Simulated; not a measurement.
# Sc3Ta: what a guessed cell relaxes into, part 2 of 3

The task: take a trial cell of Sc3Ta to zero force and stress.

DFT PBE, scalar-relativistic, plane waves, PAW. Earlier steps stand in the parts before.

## 3. A loose first relaxation

File input.yaml:

```yaml
crystal:
  lattice:
    - [6.48978227, 0.0, 0.0]
    - [-3.24489113, 5.62031631, 0.0]
    - [0.0, 0.0, 5.27272425]
  atoms:
    - { symbol: Sc, position: [0.322981, 0.1614905, 0.75] }
    - { symbol: Sc, position: [0.8385095, 0.1614905, 0.75] }
    - { symbol: Sc, position: [0.8385095, 0.677019, 0.75] }
    - { symbol: Sc, position: [0.677019, 0.8385095, 0.25] }
    - { symbol: Sc, position: [0.1614905, 0.8385095, 0.25] }
    - { symbol: Sc, position: [0.1614905, 0.322981, 0.25] }
    - { symbol: Ta, position: [0.66666667, 0.33333333, 0.25] }
    - { symbol: Ta, position: [0.33333333, 0.66666667, 0.75] }
basis:
  ecutwfc: 420
kpoints:
  mp_grid: { grid: [3, 3, 4] }
hamiltonian:
  xc: pbe
scf:
  occupations: { method: gaussian, width: 0.1 }
  lower_state_search: "off"
output:
  forces: true
  stress: true
  eigenvalues: true
relax:
  adjacent_minimum: "off"
  f_tol: 0.04
  max_steps: 70
  cell: { stress_tol: 0.4 }
```

The run is started by

```
$ dft run input.yaml --threads 1 --pin off --max-ram 2560MiB --backend cpu --events-out ev --progress --plain --runs-dir out
```

What it wrote:

```text
Warning: RAYON_NUM_THREADS=1 ignored (pool sized by the plan → 1); use --threads N
Engine: dft, x86_64-unknown-linux-gnu
Pseudopotentials: kind: paw
Pseudopotential: Sc, paw, valence charge 11, recommended cutoff 420 eV (normal), Sc.paw
Pseudopotential: Ta, paw, valence charge 13, recommended cutoff 420 eV (normal), Ta.paw
Functional definition: PBE
  parameter kappa = 0.804
  parameter beta = 0.06672455060314922
  exchange = pbe_x(kappa = kappa, mu = beta*pi^2/3)
  correlation = pbe_c(beta = beta)
Crystal: 8 atoms, lattice volume = 192.321 Å³
Basis set: ecut = 420 eV, 3713 PW (Γ), exchange–correlation on 90×90×72 points (8 copies of the dense FFT grid, shifted against one another)
Bands: 56, of which v1, the nominal top of the filled ones, is band 46 counted from 1 (45 counted from 0)
Symmetry: 24 space group operations
Space group: P63/mmc (ITA 194), of the structure as read, at distance tolerance 5.8e-5 Å
k-points: 9 of 36
Non-local potential: Sc, projectors of the file, l = 0: 3, l = 1: 2, l = 2: 3, l = 3: 1
Non-local potential: Ta, projectors of the file, l = 0: 3, l = 1: 2, l = 2: 2, l = 3: 1
PAW form: soft (Blöchl's): semilocal exchange-correlation on the pseudo side does not see the compensation charge
PAW one-centre angular grid: Sc, 590 points (default); XC on 64 Gauss nodes
PAW one-centre angular grid: Ta, 590 points (default); XC on 64 Gauss nodes
Initial density: superposition of atomic densities (neutral atoms: chi_scale 0, normalization atom), corrected by the library's trained network
Initial wavefunctions: pseudopotential atomic-orbital guess
Functional: x = pbe(κ = 0.804, μ = 0.2195149727645171), c = pbe(β = 0.06672455060314922)
SCF iter   1: F=—  HF=-32677.617809 eV  |F-HF|=—  |Δ(HF+E_count)|=         —  Δρ=5.04e-3  dr2=7.89e-2  ethr=1.77e-3  ⟨swp⟩=7.7  Hψ=2096  notcnv=0
preconditioner: auto → Kerker (q_TF=auto, 2.413 Å⁻¹)  [metal: Δε(μ)=0.040 eV  Ē_g=2.361 eV  σ=0.100 eV  W_gap=0.22  n_scr=46 (ndim 8)  ℏωp=14.2 eV  f_vac=0.000  D(μ)=17.13/eV (n_scr^D=192)]
SCF iter   2: F=—  HF=-32677.616990 eV  |F-HF|=—  |Δ(HF+E_count)|=   8.19e-4  Δρ=2.84e-3  dr2=2.69e-2  ethr=8.58e-5  ⟨swp⟩=2.4  Hψ=693  notcnv=0  defer=1
SCF iter   3: F=—  HF=-32677.613612 eV  |F-HF|=—  |Δ(HF+E_count)|=   3.38e-3  Δρ=9.75e-4  dr2=2.87e-3  ethr=2.92e-5  ⟨swp⟩=1.9  Hψ=543  notcnv=0  defer=1
SCF iter   4: F=—  HF=-32677.613312 eV  |F-HF|=—  |Δ(HF+E_count)|=   3.00e-4  Δρ=1.78e-4  dr2=8.13e-5  ethr=3.12e-6  ⟨swp⟩=2.0  Hψ=602  notcnv=0  defer=1
SCF iter   5: F=—  HF=-32677.613165 eV  |F-HF|=—  |Δ(HF+E_count)|=   1.47e-4  Δρ=5.18e-5  dr2=8.04e-6  ethr=8.84e-8  ⟨swp⟩=2.1  Hψ=583  notcnv=0  defer=2
SCF iter   6: F=—  HF=-32677.613165 eV  |F-HF|=—  |Δ(HF+E_count)|=   4.91e-7  Δρ=1.44e-5  dr2=5.41e-7  ethr=8.74e-9  ⟨swp⟩=2.7  Hψ=739  notcnv=0  defer=2
SCF iter   7: F=-32677.613165 eV  HF=-32677.613165 eV  |F-HF|=1.01e-8  |Δ(HF+E_count)|=   8.09e-8  Δρ=3.42e-6  dr2=2.82e-8  ethr=1.09e-10  ⟨swp⟩=9.9  Hψ=1900  notcnv=0
SCF 1 converged in 7 iterations: F = -32677.613165 eV  dr2 = 2.82e-8
relax step   1: F+E_penalty+E_count = -32677.61316473 eV  Δ(F+E_penalty+E_count) = +0.000e0 eV  max|allowed force component| = 7.343e-1 eV/Å  Δτ_max = 0.0000 Å  P = -5.720 GPa  Ω = 192.321 Å³  (7 SCF iters, dr2 threshold 1.00e-7 eV, accepted)
Crystal: 8 atoms, lattice volume = 170.679 Å³
Basis set: ecut = 420 eV, 3377 PW (Γ), exchange–correlation on 90×90×72 points (8 copies of the dense FFT grid, shifted against one another)
Initial density: handed on by an earlier stage of this run
Initial wavefunctions: those handed on with the density
SCF iter   1: F=—  HF=-32678.627062 eV  |F-HF|=—  |Δ(HF+E_count)|=         —  Δρ=1.94e-2  dr2=3.38e0  ethr=3.10e-3  ⟨swp⟩=8.6  Hψ=1827  notcnv=0
preconditioner: auto → Kerker (q_TF=auto, 2.461 Å⁻¹)  [metal: Δε(μ)=0.061 eV  Ē_g=2.609 eV  σ=0.100 eV  W_gap=0.33  n_scr=44 (ndim 8)  ℏωp=15.0 eV  f_vac=0.000  D(μ)=10.67/eV (n_scr^D=118)]
SCF iter   2: F=—  HF=-32678.318209 eV  |F-HF|=—  |Δ(HF+E_count)|=   3.09e-1  Δρ=8.90e-3  dr2=7.15e-1  ethr=3.10e-3  ⟨swp⟩=1.0  Hψ=585  notcnv=0
SCF iter   3: F=—  HF=-32678.210904 eV  |F-HF|=—  |Δ(HF+E_count)|=   1.07e-1  Δρ=1.85e-3  dr2=1.92e-2  ethr=7.77e-4  ⟨swp⟩=2.2  Hψ=639  notcnv=0  defer=24
SCF iter   4: F=—  HF=-32678.206931 eV  |F-HF|=—  |Δ(HF+E_count)|=   3.97e-3  Δρ=3.39e-4  dr2=3.12e-4  ethr=2.09e-5  ⟨swp⟩=2.0  Hψ=605  notcnv=0  defer=26
SCF iter   5: F=—  HF=-32678.206756 eV  |F-HF|=—  |Δ(HF+E_count)|=   1.75e-4  Δρ=8.35e-5  dr2=1.73e-5  ethr=3.39e-7  ⟨swp⟩=2.0  Hψ=622  notcnv=0  defer=27
SCF iter   6: F=—  HF=-32678.206754 eV  |F-HF|=—  |Δ(HF+E_count)|=   1.19e-6  Δρ=2.51e-5  dr2=9.92e-7  ethr=1.88e-8  ⟨swp⟩=2.0  Hψ=714  notcnv=0  defer=27
SCF iter   7: F=-32678.206754 eV  HF=-32678.206754 eV  |F-HF|=4.61e-9  |Δ(HF+E_count)|=   9.81e-8  Δρ=3.97e-6  dr2=2.60e-8  ethr=8.70e-10  ⟨swp⟩=9.3  Hψ=1967  notcnv=0
the search or the solves at the SCF's close seem to have found levels that the self-consistency loop had missed (the run counts 1). By its estimate they hold under 1e-12 electrons; where the run keeps them, the occupations were computed again with them
SCF 2 converged in 7 iterations: F = -32678.206754 eV  dr2 = 2.60e-8
relax step   2: F+E_penalty+E_count = -32678.20675435 eV  Δ(F+E_penalty+E_count) = -5.936e-1 eV  max|allowed force component| = 4.642e-2 eV/Å  Δτ_max = 0.1231 Å  P = +2.917 GPa  Ω = 170.679 Å³  energy of the carried Pulay correction = +3.811e-3 eV  (7 SCF iters, dr2 threshold 8.00e-7 eV, accepted)
Crystal: 8 atoms, lattice volume = 177.693 Å³
Basis set: ecut = 420 eV, 3485 PW (Γ), exchange–correlation on 90×90×72 points (8 copies of the dense FFT grid, shifted against one another)
iter 1 solved again at ethr=1.11e-6 eV; its pass at ethr=3.10e-3 eV (dr2=1.02e-3 eV) is discarded
SCF iter   1: F=—  HF=-32678.275822 eV  |F-HF|=—  |Δ(HF+E_count)|=         —  Δρ=9.13e-4  dr2=1.04e-3  ethr=1.11e-6  ⟨swp⟩=2.8  Hψ=2857  notcnv=0
preconditioner: auto → Kerker (q_TF=auto, 2.445 Å⁻¹)  [metal: Δε(μ)=0.037 eV  Ē_g=2.512 eV  σ=0.100 eV  W_gap=0.21  n_scr=44 (ndim 8)  ℏωp=14.7 eV  f_vac=0.000  D(μ)=15.23/eV (n_scr^D=192)]
SCF iter   2: F=—  HF=-32678.276041 eV  |F-HF|=—  |Δ(HF+E_count)|=   2.19e-4  Δρ=5.36e-4  dr2=3.77e-4  ethr=1.11e-6  ⟨swp⟩=1.0  Hψ=504  notcnv=0
SCF iter   3: F=—  HF=-32678.275963 eV  |F-HF|=—  |Δ(HF+E_count)|=   7.81e-5  Δρ=8.87e-5  dr2=1.30e-5  ethr=4.10e-7  ⟨swp⟩=2.0  Hψ=597  notcnv=0
SCF iter   4: F=—  HF=-32678.275965 eV  |F-HF|=—  |Δ(HF+E_count)|=   2.67e-6  Δρ=2.33e-5  dr2=1.27e-6  ethr=1.41e-8  ⟨swp⟩=2.0  Hψ=606  notcnv=0
iter 5 did not close the SCF: its close was put off for the readings that it lacked (scf_convergence_deferred on its scf_iter line)
SCF iter   5: F=-32678.275965 eV  HF=-32678.275965 eV  |F-HF|=1.74e-8  |Δ(HF+E_count)|=   1.39e-8  Δρ=6.79e-6  dr2=9.16e-8  ethr=1.38e-9  ⟨swp⟩=2.1  Hψ=662  notcnv=0
SCF iter   6: F=-32678.275965 eV  HF=-32678.275965 eV  |F-HF|=5.06e-10  |Δ(HF+E_count)|=   3.88e-9  Δρ=1.75e-6  dr2=5.70e-9  ethr=9.95e-11  ⟨swp⟩=1.6  Hψ=1411  notcnv=0
SCF 3 converged in 6 iterations: F = -32678.275965 eV  dr2 = 5.70e-9
relax step   3: F+E_penalty+E_count = -32678.27596529 eV  Δ(F+E_penalty+E_count) = -6.921e-2 eV  max|allowed force component| = 3.585e-2 eV/Å  Δτ_max = 0.0011 Å  P = -0.358 GPa  Ω = 177.693 Å³  energy of the carried Pulay correction = +2.527e-3 eV  (6 SCF iters, dr2 threshold 8.00e-7 eV, accepted)
Crystal: 8 atoms, lattice volume = 177.177 Å³
iter 1 solved again at ethr=1.20e-5 eV; its pass at ethr=3.10e-3 eV (dr2=1.10e-2 eV) is discarded
SCF iter   1: F=—  HF=-32678.282000 eV  |F-HF|=—  |Δ(HF+E_count)|=         —  Δρ=1.13e-3  dr2=1.13e-2  ethr=1.20e-5  ⟨swp⟩=1.8  Hψ=2121  notcnv=0
preconditioner: auto → Kerker (q_TF=auto, 2.446 Å⁻¹)  [metal: Δε(μ)=0.041 eV  Ē_g=2.526 eV  σ=0.100 eV  W_gap=0.23  n_scr=44 (ndim 8)  ℏωp=14.8 eV  f_vac=0.000  D(μ)=14.59/eV (n_scr^D=150)]
SCF iter   2: F=—  HF=-32678.281008 eV  |F-HF|=—  |Δ(HF+E_count)|=   9.92e-4  Δρ=5.09e-4  dr2=2.24e-3  ethr=1.20e-5  ⟨swp⟩=1.0  Hψ=504  notcnv=0
SCF iter   3: F=—  HF=-32678.280708 eV  |F-HF|=—  |Δ(HF+E_count)|=   3.00e-4  Δρ=1.13e-4  dr2=6.97e-5  ethr=2.43e-6  ⟨swp⟩=2.0  Hψ=566  notcnv=0
SCF iter   4: F=—  HF=-32678.280549 eV  |F-HF|=—  |Δ(HF+E_count)|=   1.59e-4  Δρ=1.84e-5  dr2=7.90e-7  ethr=8.70e-10  ⟨swp⟩=5.7  Hψ=2368  notcnv=0
iter 5 did not close the SCF: its close was put off for the readings that it lacked (scf_convergence_deferred on its scf_iter line)
SCF iter   5: F=-32678.280549 eV  HF=-32678.280549 eV  |F-HF|=6.93e-9  |Δ(HF+E_count)|=   4.86e-8  Δρ=4.70e-6  dr2=4.47e-8  ethr=8.59e-10  ⟨swp⟩=2.0  Hψ=609  notcnv=0
SCF iter   6: F=-32678.280549 eV  HF=-32678.280549 eV  |F-HF|=9.46e-10  |Δ(HF+E_count)|=   2.07e-9  Δρ=9.83e-7  dr2=1.96e-9  ethr=4.86e-11  ⟨swp⟩=2.0  Hψ=1241  notcnv=0
SCF 4 converged in 6 iterations: F = -32678.280549 eV  dr2 = 1.96e-9
relax step   4: F+E_penalty+E_count = -32678.28054895 eV  Δ(F+E_penalty+E_count) = -4.584e-3 eV  max|allowed force component| = 7.919e-3 eV/Å  Δτ_max = 0.0064 Å  P = -0.052 GPa  Ω = 177.177 Å³  energy of the carried Pulay correction = +2.619e-3 eV  (6 SCF iters, dr2 threshold 8.00e-7 eV, accepted)
Initial wavefunctions: pseudopotential atomic-orbital guess (no wavefunctions were taken with the density)
iter 1 solved again at ethr=1.84e-6 eV; its pass at ethr=3.10e-3 eV (dr2=1.70e-3 eV) is discarded
SCF iter   1: F=—  HF=-32678.278334 eV  |F-HF|=—  |Δ(HF+E_count)|=         —  Δρ=1.22e-4  dr2=3.29e-6  ethr=1.84e-6  ⟨swp⟩=3.7  Hψ=3286  notcnv=0
eigensolver tolerance schedule: the retry pair's looser diagonalisation over-reported the residual by 515.17 of it (diagonalisation noise at 0.44 of the residual, at the tolerance the schedule requests for it); recorded, not acted on — ethr = c·dr2/N_el stays at c = 1.0e-1
preconditioner: auto → Kerker (q_TF=auto, 2.446 Å⁻¹)  [metal: Δε(μ)=0.036 eV  Ē_g=2.524 eV  σ=0.100 eV  W_gap=0.20  n_scr=44 (ndim 8)  ℏωp=14.8 eV  f_vac=0.000  D(μ)=14.52/eV (n_scr^D=150)]
SCF iter   2: F=—  HF=-32678.278200 eV  |F-HF|=—  |Δ(HF+E_count)|=   1.34e-4  Δρ=6.49e-5  dr2=9.40e-7  ethr=3.57e-9  ⟨swp⟩=2.8  Hψ=921  notcnv=0
SCF iter   3: F=—  HF=-32678.278201 eV  |F-HF|=—  |Δ(HF+E_count)|=   1.21e-6  Δρ=3.78e-6  dr2=5.89e-9  ethr=1.02e-9  ⟨swp⟩=2.7  Hψ=955  notcnv=0
iter 4 did not close the SCF: its close was put off for the readings that it lacked (scf_convergence_deferred on its scf_iter line)
SCF iter   4: F=-32678.278201 eV  HF=-32678.278201 eV  |F-HF|=2.80e-10  |Δ(HF+E_count)|=   4.75e-9  Δρ=5.77e-7  dr2=8.16e-10  ethr=6.41e-12  ⟨swp⟩=2.2  Hψ=702  notcnv=0
iter 5 did not close the SCF: its close was put off for the readings that it lacked (scf_convergence_deferred on its scf_iter line)
SCF iter   5: F=-32678.278201 eV  HF=-32678.278201 eV  |F-HF|=4.00e-11  |Δ(HF+E_count)|=  1.46e-10  Δρ=1.55e-7  dr2=5.84e-11  ethr=1.00e-12  ⟨swp⟩=1.9  Hψ=560  notcnv=0
SCF iter   6: F=-32678.278201 eV  HF=-32678.278201 eV  |F-HF|=7.28e-12  |Δ(HF+E_count)|=  1.09e-11  Δρ=4.26e-8  dr2=3.45e-12  ethr=1.00e-12  ⟨swp⟩=2.2  Hψ=1176  notcnv=0
SCF 5 converged in 6 iterations: F = -32678.278201 eV  dr2 = 3.45e-12
relax step   5: F+E_penalty+E_count = -32678.27820124 eV  Δ(F+E_penalty+E_count) = +2.348e-3 eV  max|allowed force component| = 8.023e-3 eV/Å  Δτ_max = 0.0000 Å  P = -0.057 GPa  Ω = 177.177 Å³  stress off target by 1.62e-1 GPa  SCF on the basis re-selected at this cell (its energy is not comparable with the rows above)  (6 SCF iters)
basis re-selected at this cell: Δ(F+E_penalty+E_count) = +2.348e-3 eV, ΔP = -0.005 GPa vs the last step (what re-selecting the basis moved, of the pressure what is left beyond the Pulay correction that the steps carried, after the strain that the cell walked since its last selection, with what the two solves' SCF thresholds leave and, on support functions, any second-order correction that the steps lacked; it is no measure of the basis error at this ecutwfc). This SCF's stress stands 1.62e-1 GPa from its target on what of the cell is left free (relax.cell.stress_tol is 4.00e-1 GPa) and its largest allowed force component is 8.02e-3 eV/Å (relax.f_tol is 4.00e-2 eV/Å): within both
SCF converged after 6 iterations
Free energy (F): -32678.278201 eV
Harris-Foulkes:  -32678.278201 eV  (|F-HF|=7.28e-12)
Internal energy: -32678.205581 eV  (E = F + TS)
E sigma→0 (E₀):  -32678.241891 eV
Entropy (-TS):   -0.072620 eV (-9.078 meV/atom)
Fermi energy:    11.483716 eV
--- Per-component energies (eV) ---
  E_band       = -1244.992871
  E_kinetic    = 2294.104929
  E_local      = -6199.292428  (includes V_loc(G=0)·N_el)
  E_nonlocal   = 526.745342
  E_hartree    = 2116.810964
  E_xc         = -1060.978953
  E_vxc        = -1180.521346  (∫ρ·V_xc dr)
  E_paw        = -22524.598963  (= ΣΔE_a)
  E_vpaw       = -919.651594  (= ΣTr[D̂ρ^β])
  E_aug_tail   = 0.000367  (compensation charges beyond the density's cutoff)
  E_ewald      = -7830.996838
  E_smearing   = -0.072620  (= −TS)
  E_closure    = 0.000000  (closes the sum)
  Σ components = -32678.278201   (vs F -32678.278201, Δ=0.00e0)
--- Forces (eV/Å), atoms counted from 1 ---
  atom   1  Sc    -0.00694838    -0.00401165     0.00000000
  atom   2  Sc     0.00694838    -0.00401165     0.00000000
  atom   3  Sc     0.00000000     0.00802330     0.00000000
  atom   4  Sc     0.00694838     0.00401165    -0.00000000
  atom   5  Sc    -0.00694838     0.00401165    -0.00000000
  atom   6  Sc    -0.00000000    -0.00802330    -0.00000000
  atom   7  Ta    -0.00000000    -0.00000000     0.00000000
  atom   8  Ta     0.00000000     0.00000000     0.00000000
  max |Σ_I F_I| component: 8.96e-18 eV/Å
--- Stress (GPa, compression-positive) ---
       -0.004418      -0.000000       0.000000
       -0.000000      -0.004418      -0.000000
        0.000000      -0.000000      -0.162109
  P = ⅓ Tr σ = -0.0570 GPa (-0.570 kbar)
--- Band table (eV; the first three rows and the last of 9) ---
  k-point 0: bands = ["-56.0302", "-56.0300", "-37.5560", "-37.4973", "-37.4973", "-37.4940", "-37.4673", "-37.4673", "-22.5455", "-22.5386", "-22.5079", "-22.5079", "-22.5006", "-22.5006", "-16.4316", "-16.3566", "-16.3349", "-16.2317", "-16.2317", "-16.2211", "-16.2211", "-16.2130", "-16.2130", "-16.0948", "-16.0651", "-16.0651", "-16.0143", "-16.0143", "-16.0100", "-15.9848", "-15.9848", "-15.9531", "5.7202", "8.9190", "9.3401", "9.6620", "9.6620", "9.8979", "9.8979", "10.0263", "10.0901", "10.0901", "10.8242", "10.8483", "11.3048", "11.3048", "12.2341", "12.2341", "12.4425", "12.8075", "12.9977", "12.9977", "13.0589", "13.0589", "13.1645", "13.3581"]
  k-point 1: bands = ["-56.0301", "-56.0300", "-37.5471", "-37.5032", "-37.4929", "-37.4929", "-37.4717", "-37.4717", "-22.5436", "-22.5388", "-22.5076", "-22.5076", "-22.5024", "-22.5024", "-16.4203", "-16.3908", "-16.2953", "-16.2953", "-16.2668", "-16.2530", "-16.2530", "-16.1268", "-16.1268", "-16.0743", "-16.0608", "-16.0559", "-16.0559", "-16.0133", "-16.0133", "-15.9821", "-15.9821", "-15.9741", "6.1914", "8.6377", "9.2344", "9.3401", "9.3401", "9.8060", "9.8060", "10.0469", "10.6619", "10.8344", "10.8344", "11.0923", "11.0923", "11.2393", "12.0779", "12.7422", "12.7422", "12.7944", "12.7944", "12.9816", "13.0029", "13.1523", "13.2341", "13.2341"]
  k-point 2: bands = ["-56.0301", "-56.0301", "-37.5254", "-37.5254", "-37.4822", "-37.4822", "-37.4822", "-37.4822", "-22.5403", "-22.5403", "-22.5057", "-22.5057", "-22.5057", "-22.5057", "-16.4041", "-16.4041", "-16.3013", "-16.3013", "-16.3013", "-16.3013", "-16.1681", "-16.1681", "-16.0619", "-16.0619", "-16.0619", "-16.0619", "-16.0244", "-16.0244", "-15.9983", "-15.9983", "-15.9983", "-15.9983", "7.4134", "7.4134", "9.4313", "9.4313", "9.4313", "9.4313", "9.5163", "9.5163", "11.2136", "11.2136", "11.2900", "11.2900", "11.2900", "11.2900", "12.3879", "12.3879", "12.8106", "12.8106", "12.8106", "12.8106", "12.8975", "12.8975", "13.2508", "13.2508"]
  k-point 8: bands = ["-56.0301", "-56.0301", "-37.5133", "-37.5133", "-37.4945", "-37.4945", "-37.4822", "-37.4822", "-22.5404", "-22.5404", "-22.5037", "-22.5037", "-22.5034", "-22.5034", "-16.3035", "-16.3035", "-16.2967", "-16.2967", "-16.2586", "-16.2586", "-16.1972", "-16.1972", "-16.1344", "-16.1344", "-16.1040", "-16.1040", "-16.0496", "-16.0496", "-16.0071", "-16.0071", "-15.9858", "-15.9858", "8.3517", "8.3517", "9.2345", "9.2345", "9.2838", "9.2838", "10.6558", "10.6558", "10.7799", "10.7799", "11.2883", "11.2883", "11.3968", "11.3968", "11.8037", "11.8037", "11.8490", "11.8490", "12.3906", "12.3906", "12.4755", "12.4755", "12.6241", "12.6241"]
--- Relaxed structure (4 steps of the walk, 4 accepted, 1 SCFs on fresh bases) ---
  F+E_penalty+E_count = -32678.27820124 eV   max|allowed force component| = 8.023e-3 eV/Å   (the final SCF, on the basis selected at the relaxed cell)
  cell:  # Å, volume = 177.1766 Å³
    - [6.398792760114475, -2.846278000334375e-9, 6.496057874505262e-34]
    - [-3.1993963775922887, 5.54151708523422, -1.8415911486499366e-34]
    - [-3.5185486421263145e-34, 1.3194557407973678e-34, 4.996657125455786]
  atoms:
    - { symbol: Sc, position: [0.34621930212358487, 0.1731096510617924, 0.75] }
    - { symbol: Sc, position: [0.8268903489382078, 0.17310965106179238, 0.75] }
    - { symbol: Sc, position: [0.8268903489382078, 0.6537806978764154, 0.75] }
    - { symbol: Sc, position: [0.6537806978764152, 0.8268903489382077, 0.24999999999999997] }
    - { symbol: Sc, position: [0.1731096510617925, 0.8268903489382079, 0.24999999999999997] }
    - { symbol: Sc, position: [0.1731096510617924, 0.34621930212358476, 0.24999999999999997] }
    - { symbol: Ta, position: [0.6666666666666667, 0.3333333333333333, 0.24999999999999997] }
    - { symbol: Ta, position: [0.3333333333333333, 0.6666666666666666, 0.75] }
```

Wall time 41 s (1 thread of Intel Xeon at 2.70GHz, shared host); peak memory 0.5 GiB.

Step by step:

| step | energy from step 1 (eV/cell) | largest force component (eV/Å) | pressure (GPa) | volume (Å³) |
| --- | --- | --- | --- | --- |
| 1 | 0.0000 | 0.7343 | -5.72 | 192.32 |
| 2 | -0.5936 | 0.0464 | 2.92 | 170.68 |
| 3 | -0.6628 | 0.0359 | -0.36 | 177.69 |
| 4 | -0.6674 | 0.0079 | -0.05 | 177.18 |
| 5 | -0.6650 | 0.0080 | -0.06 | 177.18 |

Step 1 is the start. Step 5 repeats the geometry before it on a plane-wave basis chosen anew for that cell, so its energy need not be comparable with the rows above.

|  | before | after | change |
| --- | --- | --- | --- |
| a (Å) | 6.490 | 6.399 | -1.4 % |
| b (Å) | 6.490 | 6.399 | -1.4 % |
| c (Å) | 5.273 | 4.997 | -5.2 % |
| volume (Å³/atom) | 24.04 | 22.15 | -7.9 % |
| shortest distance (Å) | 3.144 | 3.065 | -2.5 % |
| space group (0.01 Å) | P6_3/mmc | P6_3/mmc | same |

The run keeps the 24 symmetry operations of the start, so it could not have lowered the symmetry.

[end of part 2 of 3]
